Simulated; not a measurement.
# BaGaGeH: stress in a strained cell

Aim: deform BaGaGeH (zz strain of +2 %) and compute stress, forces and field gradients with LAPW, PAW and all-electron datasets made for the crystal.

Method: DFT PBEsol, scalar-relativistic.

**1. Starting point**

The structure is trigonal, space group P3m1 (No. 156). Conventional cell: a = 4.376 Å, b = 4.376 Å, c = 5.269 Å, α = 90.00°, β = 90.00°, γ = 120.00°. Ba (site symmetry 3m) has 3 H at 2.60 Å in its first shell of neighbours. Around Ga (site symmetry 3m) lie 1 H at 1.75 Å. Around Ge (site symmetry 3m) lie 3 Ga at 2.59 Å. H (site symmetry 3m) has 1 Ga at 1.75 Å and 3 Ba at 2.60 Å in its first shell of neighbours.

As a file:

```xyz
4
Lattice="4.3758 0.0000 0.0000 -2.1879 3.7896 0.0000 0.0000 0.0000 5.2687" Properties=species:S:1:pos:R:3 pbc="T T T"
Ba    0.0000    2.5264    0.0000
Ga    0.0000    0.0000    2.9009
Ge    2.1879    1.2632    2.3514
H     0.0000    0.0000    4.6523
```

Atoms are numbered in the order of the input: Ba1, Ga2, Ge3, H4.

**2. The deformed structure**

Space group P3m1 before, P3m1 after.

**3. All-electron LAPW**

input.yaml reads:

```yaml
crystal:
  lattice:
    - [4.3757982845, 0.0, 0.0]
    - [-2.1878991422, 3.7895524762, 0.0]
    - [0.0, 0.0, 5.374074]
  atoms:
    - { symbol: Ba, position: [0.3333333333, 0.6666666667, 0.0] }
    - { symbol: Ga, position: [0.0, 0.0, 0.5506] }
    - { symbol: Ge, position: [0.6666666667, 0.3333333333, 0.4463] }
    - { symbol: H, position: [0.0, 0.0, 0.883] }
kpoints:
  mp_grid: { grid: [8, 8, 6] }
  band_path:
    path:
      - [0.0, 0.0, 0.0]
      - [0.5, 0.0, 0.0]
      - [0.3333333333, 0.3333333333, 0.0]
      - [0.0, 0.0, 0.0]
      - [0.0, 0.0, 0.5]
      - [0.5, 0.0, 0.5]
      - [0.3333333333, 0.3333333333, 0.5]
      - [0.0, 0.0, 0.5]
      - [0.5, 0.0, 0.5]
    npoints: 5
scf:
  occupations: { method: fermi_dirac, width: 0.02 }
hamiltonian:
  xc: pbesol
  pseudopotentials: { kind: all_electron, lapw: { basis_error: 0.001 } }
output:
  forces: true
  stress: true
  eigenvalues: true
```

Command:

```console
$ dft run input.yaml --threads 1 --pin off --max-ram 4096MiB --backend cpu --events-out ev --progress --plain --runs-dir out
```

Output, shortened:

```text
[...]
Pseudopotentials: kind: all_electron
Pseudopotential: Ba, LAPW, valence charge 28, Koelling and Harmon's equation, gaussian nucleus
Pseudopotential: Ga, LAPW, valence charge 21, Koelling and Harmon's equation, gaussian nucleus
Pseudopotential: Ge, LAPW, valence charge 22, Koelling and Harmon's equation, gaussian nucleus
Pseudopotential: H, LAPW, valence charge 1, Koelling and Harmon's equation, gaussian nucleus
Functional definition: PBEsol
[...]
Crystal: 4 atoms, lattice volume = 89.115 Å³
Basis set: ecut = 342.7208759046067 eV, 1289 PW (Γ), exchange–correlation at level 2
Bands: 44, of which v1, the nominal top of the filled ones, is band 36 counted from 1 (35 counted from 0)
Symmetry: 6 space group operations
Space group: P3m1 (ITA 156), of the structure as read, at distance tolerance 4.5e-5 Å
k-points: 50 of 384 (time reversal used)
[...]
SCF iter   1: F=—  HF=-331238.532872 eV  |F-HF|=—  |Δ(HF+E_count)|=         —  Δρ=3.18e-2  dr2=1.15e0  ethr=1.60e-3  ⟨swp⟩=2.0  Hψ=14401  notcnv=0
[...]
the basis was enlarged: its passes take 164.2 KiB over the memory plan, 1 of 1 planned eigensolver slots
[...]
SCF iter   9: F=-331238.043850 eV  HF=-331238.043850 eV  |F-HF|=6.95e-8  |Δ(HF+E_count)|=   1.47e-7  Δρ=7.45e-6  dr2=6.70e-8  ethr=1.76e-9  ⟨swp⟩=3.0  Hψ=6580  notcnv=0
[...]
NSCF: frozen V_eff on 41 k-points
SCF converged after 9 iterations
Free energy (F): -331238.043850 eV
[...]
E sigma→0 (E₀):  -331238.043752 eV
Entropy (-TS):   -0.000198 eV (-0.049 meV/atom)
Fermi energy:    10.106362 eV
[...]
--- Forces (eV/Å), atoms counted from 1 ---
  atom   1  Ba    -0.00000000     0.00000000    -0.01923216
  atom   2  Ga     0.00000000     0.00000000     0.09203187
  atom   3  Ge    -0.00000000     0.00000000     0.04289405
  atom   4  H      0.00000000    -0.00000000    -0.11570268
[...]
--- Stress (GPa, compression-positive) ---
       -3.016207       0.000000      -0.000000
        0.000000      -3.016207       0.000000
       -0.000000       0.000000      -3.886722
  P = ⅓ Tr σ = -3.3064 GPa (-33.064 kbar)
--- Band table (eV; the first three rows and the last of 50) ---
[...]
```

It took 2.4 min on 1 thread of Arm Neoverse V2, shared host; peak memory 0.61 GiB.

In short: pressure -3.31 GPa; no gap; largest force 0.116 eV/Å.

**4. PAW with frozen cores**

input.yaml reads:

```yaml
crystal:
  lattice:
    - [4.3757982845, 0.0, 0.0]
    - [-2.1878991422, 3.7895524762, 0.0]
    - [0.0, 0.0, 5.374074]
  atoms:
    - { symbol: Ba, position: [0.3333333333, 0.6666666667, 0.0] }
    - { symbol: Ga, position: [0.0, 0.0, 0.5506] }
    - { symbol: Ge, position: [0.6666666667, 0.3333333333, 0.4463] }
    - { symbol: H, position: [0.0, 0.0, 0.883] }
kpoints:
  mp_grid: { grid: [8, 8, 6] }
scf:
  occupations: { method: fermi_dirac, width: 0.02 }
hamiltonian:
  xc: pbesol
  pseudopotentials: { kind: paw }
output:
  forces: true
  stress: true
  eigenvalues: true
  efg: { contact_densities: true }
```

Command:

```console
$ dft run input.yaml --threads 1 --pin off --max-ram 4096MiB --backend cpu --events-out ev --progress --plain --runs-dir out
```

Output, shortened:

```text
Ba: output.efg is read without spin–orbit coupling, which moves field gradients at and beside such atoms by some per cent and up to a factor of two; PAW files take it under magnetization.noncollinear and magnetization.spin_orbit
[...]
Pseudopotentials: kind: paw
Pseudopotential: Ba, paw, valence charge 10, recommended cutoff 420 eV (normal)
Pseudopotential: Ga, paw, valence charge 13, recommended cutoff 420 eV (normal)
Pseudopotential: Ge, paw, valence charge 14, recommended cutoff 420 eV (normal)
Pseudopotential: H, paw, valence charge 1, recommended cutoff 420 eV (normal)
[... 1 set-up line as earlier in the session ...]
[...]
Crystal: 4 atoms, lattice volume = 89.115 Å³
Basis set: ecut = 420 eV, 1751 PW (Γ), exchange–correlation on 60×60×72 points (8 copies of the dense FFT grid, shifted against one another)
[...]
--- Stress (GPa, compression-positive) ---
       -3.025971       0.000000      -0.000000
        0.000000      -3.025971       0.000000
       -0.000000       0.000000      -3.889998
  P = ⅓ Tr σ = -3.3140 GPa (-33.140 kbar)
--- PAW observables at the nuclei: V_zz in 10²¹ V/m², potentials from the cell's mean, atoms counted from 1 ---
  atom   1  Ba V_zz =    +4.408173   η = 0.0000   by run symmetry: allowed
            electrostatic potential = -9622.551469 V   contact ρ = 2062638.995116 e/Å³
  atom   2  Ga V_zz =    +3.225259   η = 0.0000   by run symmetry: allowed
            electrostatic potential = -4131.589213 V   contact ρ = 187053.446337 e/Å³
  atom   3  Ge V_zz =    -7.400410   η = 0.0000   by run symmetry: allowed
            electrostatic potential = -4322.530332 V   contact ρ = 209852.567146 e/Å³
  atom   4  H  V_zz =    +0.274302   η = 0.0000   by run symmetry: allowed
            electrostatic potential = -43.802723 V   contact ρ = 2.672998 e/Å³
--- Band table (eV; the first three rows and the last of 50) ---
[... band rows left out ...]
[...]
```

Run time: 13 s. Hardware: 1 thread of Arm Neoverse V2, shared host; peak memory 0.45 GiB.

This run gives: pressure -3.31 GPa; no gap; largest force 0.114 eV/Å; Vzz Ba1 4.41 (η = 0.00), Ga2 3.23 (η = 0.00), Ge3 -7.40 (η = 0.00), H4 0.27 (η = 0.00) (10²¹ V/m²).

**5. All-electron PAW on datasets made for the crystal**

Changes to input.yaml since step 4:

```diff
@@ -16,3 +16,3 @@
   xc: pbesol
-  pseudopotentials: { kind: paw }
+  pseudopotentials: { kind: all_electron, datasets: crystal }
 output:
```

Command:

```console
$ dft run input.yaml --threads 1 --pin off --max-ram 4096MiB --backend cpu --events-out ev --progress --plain --runs-dir out
```

Output, shortened:

```text
[...]
Ba: output.efg is read without spin–orbit coupling, which moves field gradients at and beside such atoms by some per cent and up to a factor of two; PAW files take it under magnetization.noncollinear and magnetization.spin_orbit
[...]
[... 1 set-up line as earlier in the session ...]
Pseudopotential: Ba, paw, valence charge 10, recommended cutoff 340 eV (normal), Koelling and Harmon's equation, gaussian nucleus
Pseudopotential: Ga, paw, valence charge 13, recommended cutoff 340 eV (normal), Koelling and Harmon's equation, gaussian nucleus
Pseudopotential: Ge, paw, valence charge 14, recommended cutoff 340 eV (normal), Koelling and Harmon's equation, gaussian nucleus
Pseudopotential: H, paw, valence charge 1, recommended cutoff 340 eV (normal), Koelling and Harmon's equation, gaussian nucleus
[... 1 set-up line as earlier in the session ...]
[...]
Crystal: 4 atoms, lattice volume = 89.115 Å³
[...]
--- Stress (GPa, compression-positive) ---
       -3.019120       0.000000      -0.000000
        0.000000      -3.019120       0.000000
       -0.000000       0.000000      -3.889837
  P = ⅓ Tr σ = -3.3094 GPa (-33.094 kbar)
--- PAW observables at the nuclei: V_zz in 10²¹ V/m², potentials from the cell's mean, atoms counted from 1 ---
  atom   1  Ba V_zz =    +4.445494   η = 0.0000   by run symmetry: allowed
            electrostatic potential = -9620.242641 V   contact ρ = 2062256.424861 e/Å³
  atom   2  Ga V_zz =    +3.244957   η = 0.0000   by run symmetry: allowed
            electrostatic potential = -4129.963105 V   contact ρ = 187121.447590 e/Å³
  atom   3  Ge V_zz =    -7.405715   η = 0.0000   by run symmetry: allowed
            electrostatic potential = -4320.890876 V   contact ρ = 209920.640844 e/Å³
  atom   4  H  V_zz =    +0.278418   η = 0.0000   by run symmetry: allowed
            electrostatic potential = -43.820879 V   contact ρ = 2.677140 e/Å³
--- Band table (eV; the first three rows and the last of 50) ---
[... band rows left out ...]
[...]
```

Wall time 42 s (1 thread of Arm Neoverse V2, shared host); peak memory 1 GiB.

In short: pressure -3.31 GPa; no gap; largest force 0.115 eV/Å; Vzz Ba1 4.45 (η = 0.00), Ga2 3.24 (η = 0.00), Ge3 -7.41 (η = 0.00), H4 0.28 (η = 0.00) (10²¹ V/m²).

**6. Stress and forces compared**

Stress (GPa, compression positive):

| method | xx | yy | zz | yz | xz | xy |
| --- | --- | --- | --- | --- | --- | --- |
| LAPW | -3.02 | -3.02 | -3.89 | 0.00 | 0.00 | 0.00 |
| PAW | -3.03 | -3.03 | -3.89 | 0.00 | 0.00 | 0.00 |
| crystal datasets | -3.02 | -3.02 | -3.89 | 0.00 | 0.00 | 0.00 |

Forces (eV/Å):

| atom | LAPW x | LAPW y | LAPW z | PAW x | PAW y | PAW z | crystal datasets x | crystal datasets y | crystal datasets z |
| --- | --- | --- | --- | --- | --- | --- | --- | --- | --- |
| Ba1 | 0.000 | 0.000 | -0.019 | 0.000 | 0.000 | -0.020 | 0.000 | 0.000 | -0.019 |
| Ga2 | 0.000 | 0.000 | 0.092 | 0.000 | 0.000 | 0.090 | 0.000 | 0.000 | 0.092 |
| Ge3 | 0.000 | 0.000 | 0.043 | 0.000 | 0.000 | 0.044 | 0.000 | 0.000 | 0.043 |
| H4 | 0.000 | 0.000 | -0.116 | 0.000 | 0.000 | -0.114 | 0.000 | 0.000 | -0.115 |

| method | pressure (GPa) | largest force (eV/Å) | Vzz Ba1 (10²¹ V/m²) | Vzz Ga2 (10²¹ V/m²) | Vzz Ge3 (10²¹ V/m²) | SCF cycles, by the record's count |
| --- | --- | --- | --- | --- | --- | --- |
| LAPW | -3.31 | 0.116 | – | – | – | 9 |
| PAW | -3.31 | 0.114 | 4.41 | 3.23 | -7.40 | 7 |
| crystal datasets | -3.31 | 0.115 | 4.45 | 3.24 | -7.41 | 9 |

**7. Results**

```
                                 quantity                                              value
                                 pressure  LAPW -3.31, PAW -3.31, crystal datasets -3.31 GPa
largest shear or deviatoric stress (LAPW)                                           0.58 GPa
```

What this shows: The largest part of the stress beyond the pressure is 0.58 GPa in size, in the zz component; the atoms are carried along and not relaxed. No run of the undeformed cell stands beside it, so pressure and stress hold what the given cell had before the change, as far as its symmetry allows. PAW: stress within 0.01 GPa of LAPW, forces within 2 meV/Å. Crystal datasets: stress within 0.01 GPa of LAPW, forces within 1 meV/Å. Spin-orbit coupling is left out, though the cell holds Ba; in elements this heavy it can shift bands and gaps by tenths of an eV.
